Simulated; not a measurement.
# C2H5OSi radical: a spread of methods and bases

Aim: run C2H5OSi radical under a spread of inputs, and see what each costs and gives.

The runs use an electronic-structure code, Gaussian basis; the settings change from run to run.

## Step 1: The geometry

The structure was relaxed beforehand with PBE0-D4 in a triple-zeta def2 set.

9 atoms, charge 0, spin multiplicity 2.

Atoms are counted from 1 here; the program's logs count them from 0.

Bond lengths: C1–C2 1.303 Å, C1–H5 1.082 Å, C2–Si3 1.867 Å, C2–H6 1.098 Å, Si3–O4 1.649 Å, Si3–H7 1.482 Å, Si3–H8 1.486 Å, O4–H9 0.958 Å. Angles: C2–C1–H5 139.7°, C1–C2–Si3 121.3°, C1–C2–H6 120.0°, Si3–C2–H6 118.7°, C2–Si3–O4 111.6°, C2–Si3–H7 110.2°, C2–Si3–H8 107.6°, O4–Si3–H7 104.5°, O4–Si3–H8 112.0°, H7–Si3–H8 110.9°, Si3–O4–H9 117.1°.

## Step 2: revPBE/cc-pVTZ-DK

Options: multiplicity 4, coordinates scaled by 1.05, D3(BJ) with three-body dispersion.

in.yaml

```yaml
crystal:
  periodic: [false, false, false]
  atoms:
    - {symbol: C, position_ang: [-0.167693, 1.191563, -1.591918]}
    - {symbol: C, position_ang: [0.375847, 0.871641, -0.377721]}
    - {symbol: Si, position_ang: [0.241366, -0.942884, 0.352844]}
    - {symbol: O, position_ang: [-0.642712, -0.967509, 1.840943]}
    - {symbol: H, position_ang: [-0.272782, 2.084862, -2.286466]}
    - {symbol: H, position_ang: [0.923565, 1.677115, 0.238470]}
    - {symbol: H, position_ang: [1.653708, -1.478245, 0.728235]}
    - {symbol: H, position_ang: [-0.423324, -1.841090, -0.735808]}
    - {symbol: H, position_ang: [-1.595050, -0.644067, 1.813363]}
basis:
  gaussian: {orbitals: cc-pVTZ-DK}
magnetization: {spin_polarized: true, initial_magnetization: 3}
hamiltonian: {xc: {name: revPBE}, dispersion: d3bjatm}
output: {forces: true}
```

Launch:

```console
$ dft run in.yaml --threads 2 --pin off --events-out ev --progress --plain --max-ram 22528MiB --backend cpu
```

Log, shortened:

```text
Functional definition: revPBE
  name "revPBE"
  cite "Zhang & Yang, Phys. Rev. Lett. 80, 890 (1998) doi:10.1103/PhysRevLett.80.890"
  cite "Perdew, Burke & Ernzerhof, Phys. Rev. Lett. 77, 3865 (1996) doi:10.1103/PhysRevLett.77.3865"
[...]
1066 factors; their error is unknown
[...]
mean field -12092.12412301 eV, -444.3773651845 hartree, gradient 4.0e-5 eV, S^2 3.758585; 1 other end points of the search recorded, 0 dependent functions left out
[...]
reference -12092.12417442 eV, -444.3773670738 hartree; 21, 18 occupied and 173, 176 virtual orbitals, 1066 factors
Total energy: -12092.52308120 eV, -444.3920266277 hartree
Relativity: scalar
Atom 0 at    -0.167693     1.191563    -1.591918 Å, force    -2.447979     2.684679    -6.047065 eV/Å
Atom 1 at     0.375847     0.871641    -0.377721 Å, force     2.673112    -1.720388     5.947794 eV/Å
Atom 2 at     0.241366    -0.942884     0.352844 Å, force    -0.094595     0.564044     0.114786 eV/Å
Atom 3 at    -0.642712    -0.967509     1.840943 Å, force    -0.757840     0.360964    -0.697311 eV/Å
Atom 4 at    -0.272782     2.084862    -2.286466 Å, force     0.184387    -1.196483     0.978290 eV/Å
Atom 5 at     0.923565     1.677115     0.238470 Å, force    -0.632900    -1.088329    -0.617810 eV/Å
Atom 6 at     1.653708    -1.478245     0.728235 Å, force    -0.876355     0.300250    -0.094846 eV/Å
Atom 7 at    -0.423324    -1.841090    -0.735808 Å, force     0.391007     0.559341     0.617905 eV/Å
Atom 8 at    -1.595050    -0.644067     1.813363 Å, force     1.561163    -0.464080    -0.201744 eV/Å
Dipole moment:    -0.126877     0.286658    -0.069601 e Å
```

Run time: 3.8 s. Hardware: 2 threads of AMD EPYC 7R13, shared host.

Largest force 7.055 eV/Å, dipole 1.54 D, ⟨S²⟩ 3.759.

## Step 3: wB97M-V/aug-cc-pVTZ

Options: high accuracy.

in.yaml

```yaml
crystal:
  periodic: [false, false, false]
  atoms:
    - {symbol: C, position_ang: [-0.159707, 1.134822, -1.516112]}
    - {symbol: C, position_ang: [0.357949, 0.830134, -0.359734]}
    - {symbol: Si, position_ang: [0.229873, -0.897985, 0.336042]}
    - {symbol: O, position_ang: [-0.612107, -0.921437, 1.753279]}
    - {symbol: H, position_ang: [-0.259792, 1.985583, -2.177587]}
    - {symbol: H, position_ang: [0.879586, 1.597252, 0.227114]}
    - {symbol: H, position_ang: [1.574960, -1.407852, 0.693557]}
    - {symbol: H, position_ang: [-0.403165, -1.753419, -0.700770]}
    - {symbol: H, position_ang: [-1.519095, -0.613397, 1.727012]}
basis:
  gaussian: {orbitals: aug-cc-pVTZ}
magnetization: {spin_polarized: true, initial_magnetization: 1}
hamiltonian: {xc: {name: wB97M-V}}
accuracy: high
output: {forces: true}
```

Launch:

```console
$ dft run in.yaml --threads 2 --pin off --events-out ev --progress --plain --max-ram 22528MiB --backend cuda --devices 0, --max-vram 18GiB
```

Log:

```text
Functional definition: wB97M-V
  name "wB97M-V"
  cite "Mardirossian & Head-Gordon, J. Chem. Phys. 144, 214110 (2016) doi:10.1063/1.4952647"
  cite "Becke, J. Chem. Phys. 107, 8554 (1997) doi:10.1063/1.475007"
  cite "Vydrov & Van Voorhis, J. Chem. Phys. 133, 244103 (2010) doi:10.1063/1.3521275"
  # Of w^i u^j: cxij and so on, Table III.
  parameter omega = 0.3/bohr
  parameter cx = 0.15
  parameter cx01 = 1.007
  parameter cx10 = 0.259
  parameter css00 = 0.443
  parameter css04 = -1.437
  parameter css10 = -4.535
  parameter css20 = -3.390
  parameter css43 = 4.278
  parameter cos00 = 1.000
  parameter cos10 = 1.358
  parameter cos20 = 2.924
  parameter cos21 = -8.812
  parameter cos60 = -1.390
  parameter cos61 = 9.142
  parameter b = 6.0
  parameter c = 0.01
  gx(w, u) = 1 - cx + cx01*u + cx10*w
  gss(w, u) = css00 + css04*u^4 + css10*w + css20*w^2 + css43*w^4*u^3
  gos(w, u) = cos00 + cos10*w + (cos20 + cos21*u)*w^2 + (cos60 + cos61*u)*w^6
  exchange = spin_sum(e_x_unif_sr(omega)*gx(b97_w, b97_u_x)) + cx*exact_x_sr(omega) + exact_x_lr(omega)
  correlation = spin_sum(e_c_pw_mod_same_spin*gss(b97_w, b97_u_same))
      + integral(e_c_pw_mod_opposite_spin*gos(b97_w_opposite, b97_u_opposite)) + vv10(b, c)
4605 factors; integrals over basis functions are off by at most 3.8e-9 eV
711 factors; integrals over basis functions are off by at most 2.1e-9 eV
mean field evaluation 1: about -12071.7627 eV, gradient 4.1e1 eV
mean field evaluation 2: about -12072.4238 eV, gradient 4.1e1 eV
mean field evaluation 4: about -12077.9569 eV, gradient 1.5e0 eV
mean field evaluation 8: about -12078.0901 eV, gradient 2.8e-1 eV
mean field evaluation 16: about -12078.0926 eV, gradient 5.4e-3 eV
mean field evaluation 32: about -12078.0926 eV, gradient 1.4e-6 eV
mean field -12078.09264346 eV, -443.8617178217 hartree, gradient 5.7e-8 eV, S^2 0.761258; 0 other end points of the search recorded, 0 dependent functions left out
the calculation of the forces begins
reference -12078.09265211 eV, -443.8617181397 hartree; 20, 19 occupied and 283, 284 virtual orbitals, 4605 factors
Total energy: -12078.09265211 eV, -443.8617181397 hartree
Atom 0 at    -0.159707     1.134822    -1.516112 Å, force     0.065257     0.075621     0.081807 eV/Å
Atom 1 at     0.357949     0.830134    -0.359734 Å, force    -0.018424     0.149111    -0.091222 eV/Å
Atom 2 at     0.229873    -0.897985     0.336042 Å, force     0.274975    -0.207866    -0.346172 eV/Å
Atom 3 at    -0.612107    -0.921437     1.753279 Å, force    -0.190004     0.007076     0.288827 eV/Å
Atom 4 at    -0.259792     1.985583    -2.177587 Å, force     0.003788    -0.083575     0.052525 eV/Å
Atom 5 at     0.879586     1.597252     0.227114 Å, force    -0.047431    -0.042905    -0.069384 eV/Å
Atom 6 at     1.574960    -1.407852     0.693557 Å, force    -0.108561     0.038718    -0.030157 eV/Å
Atom 7 at    -0.403165    -1.753419    -0.700770 Å, force     0.045308     0.062872     0.085108 eV/Å
Atom 8 at    -1.519095    -0.613397     1.727012 Å, force    -0.024908     0.000947     0.028668 eV/Å
Dipole moment:    -0.151374     0.299143    -0.113801 e Å
```

Run time: 29 s. Hardware: 1 × H100 (card shared with other runs) with 2 threads of AMD EPYC 7R13, shared host; peak host memory 1.9 GiB.

Largest force 0.489 eV/Å, dipole 1.70 D, ⟨S²⟩ 0.761.

## Step 4: B97M-V/aug-cc-pVDZ

This run has restricted open-shell orbitals, density fitting with cc-pVTZ-jkfit, high accuracy.

in.yaml, as its differences from that of step 3:

```diff
@@ -13,5 +13,5 @@
 basis:
-  gaussian: {orbitals: aug-cc-pVTZ}
-magnetization: {spin_polarized: true, initial_magnetization: 1}
-hamiltonian: {xc: {name: wB97M-V}}
+  gaussian: {orbitals: aug-cc-pVDZ, fitting: {mean_field: cc-pVTZ-jkfit}}
+magnetization: {spin_polarized: false, initial_magnetization: 1}
+hamiltonian: {xc: {name: B97M-V}}
 accuracy: high
```

Launch:

```console
$ dft run in.yaml --threads 2 --pin off --events-out ev --progress --plain --max-ram 22528MiB --backend cpu
```

Log, shortened:

```text
Functional definition: B97M-V
  name "B97M-V"
  cite "Mardirossian & Head-Gordon, J. Chem. Phys. 142, 074111 (2015) doi:10.1063/1.4907719"
  cite "Becke, J. Chem. Phys. 107, 8554 (1997) doi:10.1063/1.475007"
  cite "Vydrov & Van Voorhis, J. Chem. Phys. 133, 244103 (2010) doi:10.1063/1.3521275"
  # Of w^i u^j: cxij and so on, Table III.
[...]
  gx(w, u) = cx00 + cx01*u + cx02*u^2 + (cx10 + cx11*u)*w
  gss(w, u) = css00 + css02*u^2 + css10*w + (css32*w^3 + css42*w^4)*u^2
  gos(w, u) = cos00 + cos01*u + cos03*u^3 + cos10*w + cos32*w^3*u^2
[...]
      + integral(e_c_pw_mod_opposite_spin*gos(b97_w_opposite, b97_u_opposite)) + vv10(b, c)
508 factors; integrals over basis functions are off by at most 2.3e-1 eV
[...]
mean field -12076.06376110 eV, -443.7871577704 hartree, gradient 1.8e-8 eV, S^2 0.750000; 0 other end points of the search recorded, 0 dependent functions left out
[...]
Total energy: -12076.06377739 eV, -443.7871583690 hartree
Atom 0 at    -0.159707     1.134822    -1.516112 Å, force    -0.171607     0.041316    -0.378290 eV/Å
Atom 1 at     0.357949     0.830134    -0.359734 Å, force     0.132789    -0.014129     0.228576 eV/Å
Atom 2 at     0.229873    -0.897985     0.336042 Å, force     0.494251    -0.000847    -0.872217 eV/Å
Atom 3 at    -0.612107    -0.921437     1.753279 Å, force    -0.600185    -0.027407     1.084710 eV/Å
Atom 4 at    -0.259792     1.985583    -2.177587 Å, force    -0.013310     0.093311    -0.064373 eV/Å
Atom 5 at     0.879586     1.597252     0.227114 Å, force     0.061672     0.076203     0.094088 eV/Å
Atom 6 at     1.574960    -1.407852     0.693557 Å, force     0.123631    -0.060031     0.055737 eV/Å
Atom 7 at    -0.403165    -1.753419    -0.700770 Å, force    -0.060349    -0.098246    -0.121705 eV/Å
Atom 8 at    -1.519095    -0.613397     1.727012 Å, force     0.033108    -0.010170    -0.026527 eV/Å
Dipole moment:    -0.158142     0.311568    -0.092830 e Å
```

It took 43 s on 2 threads of AMD EPYC 7R13, shared host; peak memory 0.97 GiB.

Largest force 1.240 eV/Å, dipole 1.74 D.

## Step 5: SVWN5/STO-3G

Set apart from the defaults: atoms shaken by 0.03 Å, the search for lower states set to light.

in.yaml

```yaml
crystal:
  periodic: [false, false, false]
  atoms:
    - {symbol: C, position_ang: [-0.205825, 1.075500, -1.522537]}
    - {symbol: C, position_ang: [0.366343, 0.846637, -0.357887]}
    - {symbol: Si, position_ang: [0.277281, -0.853819, 0.331446]}
    - {symbol: O, position_ang: [-0.604749, -0.988496, 1.782663]}
    - {symbol: H, position_ang: [-0.304681, 2.025526, -2.219561]}
    - {symbol: H, position_ang: [0.881869, 1.570584, 0.206752]}
    - {symbol: H, position_ang: [1.602903, -1.423933, 0.762478]}
    - {symbol: H, position_ang: [-0.382859, -1.787641, -0.660103]}
    - {symbol: H, position_ang: [-1.552912, -0.613985, 1.709287]}
basis:
  gaussian: {orbitals: STO-3G}
magnetization: {spin_polarized: true, initial_magnetization: 1}
hamiltonian: {xc: {name: SVWN5}}
scf: {lower_state_search: light}
output: {forces: true}
```

The command is unchanged.

Log, shortened:

```text
Functional definition: SVWN5
  name "SVWN5"
  cite "Dirac, Proc. Camb. Phil. Soc. 26, 376 (1930) doi:10.1017/S0305004100016108"
  cite "Slater, Phys. Rev. 81, 385 (1951) doi:10.1103/PhysRev.81.385"
  cite "Vosko, Wilk & Nusair, Can. J. Phys. 58, 1200 (1980) doi:10.1139/p80-159"
[...]
371 factors; integrals over basis functions are off by at most 3.2e-5 eV
[...]
mean field -11862.94797324 eV, -435.9552970216 hartree, gradient 3.8e-5 eV, S^2 0.759158; 1 other end points of the search recorded, 0 dependent functions left out
[...]
reference -11862.94799402 eV, -435.9552977853 hartree; 20, 19 occupied and 9, 10 virtual orbitals, 371 factors
Total energy: -11862.94799402 eV, -435.9552977853 hartree
Atom 0 at    -0.205825     1.075500    -1.522537 Å, force    -0.076596     2.118011    -1.287054 eV/Å
Atom 1 at     0.366343     0.846637    -0.357887 Å, force    -1.108317    -1.228866    -1.682815 eV/Å
Atom 2 at     0.277281    -0.853819     0.331446 Å, force    -0.378652    -2.207591     0.287007 eV/Å
Atom 3 at    -0.604749    -0.988496     1.782663 Å, force     0.377177    -0.034889     0.808302 eV/Å
Atom 4 at    -0.304681     2.025526    -2.219561 Å, force     0.192162    -1.927259     1.439319 eV/Å
Atom 5 at     0.881869     1.570584     0.206752 Å, force     1.094370     1.685168     1.136665 eV/Å
Atom 6 at     1.602903    -1.423933     0.762478 Å, force    -0.934744     0.602284    -0.471559 eV/Å
Atom 7 at    -0.382859    -1.787641    -0.660103 Å, force     0.698793     0.869126     0.439211 eV/Å
Atom 8 at    -1.552912    -0.613985     1.709287 Å, force     0.135808     0.124016    -0.669074 eV/Å
Dipole moment:    -0.110997     0.199053    -0.087044 e Å
```

Run time: 0.45 s. Hardware: 2 threads of AMD EPYC 7R13, shared host.

Largest force 2.480 eV/Å, dipole 1.17 D, ⟨S²⟩ 0.759.

(Part 1 of 2 ends here.)
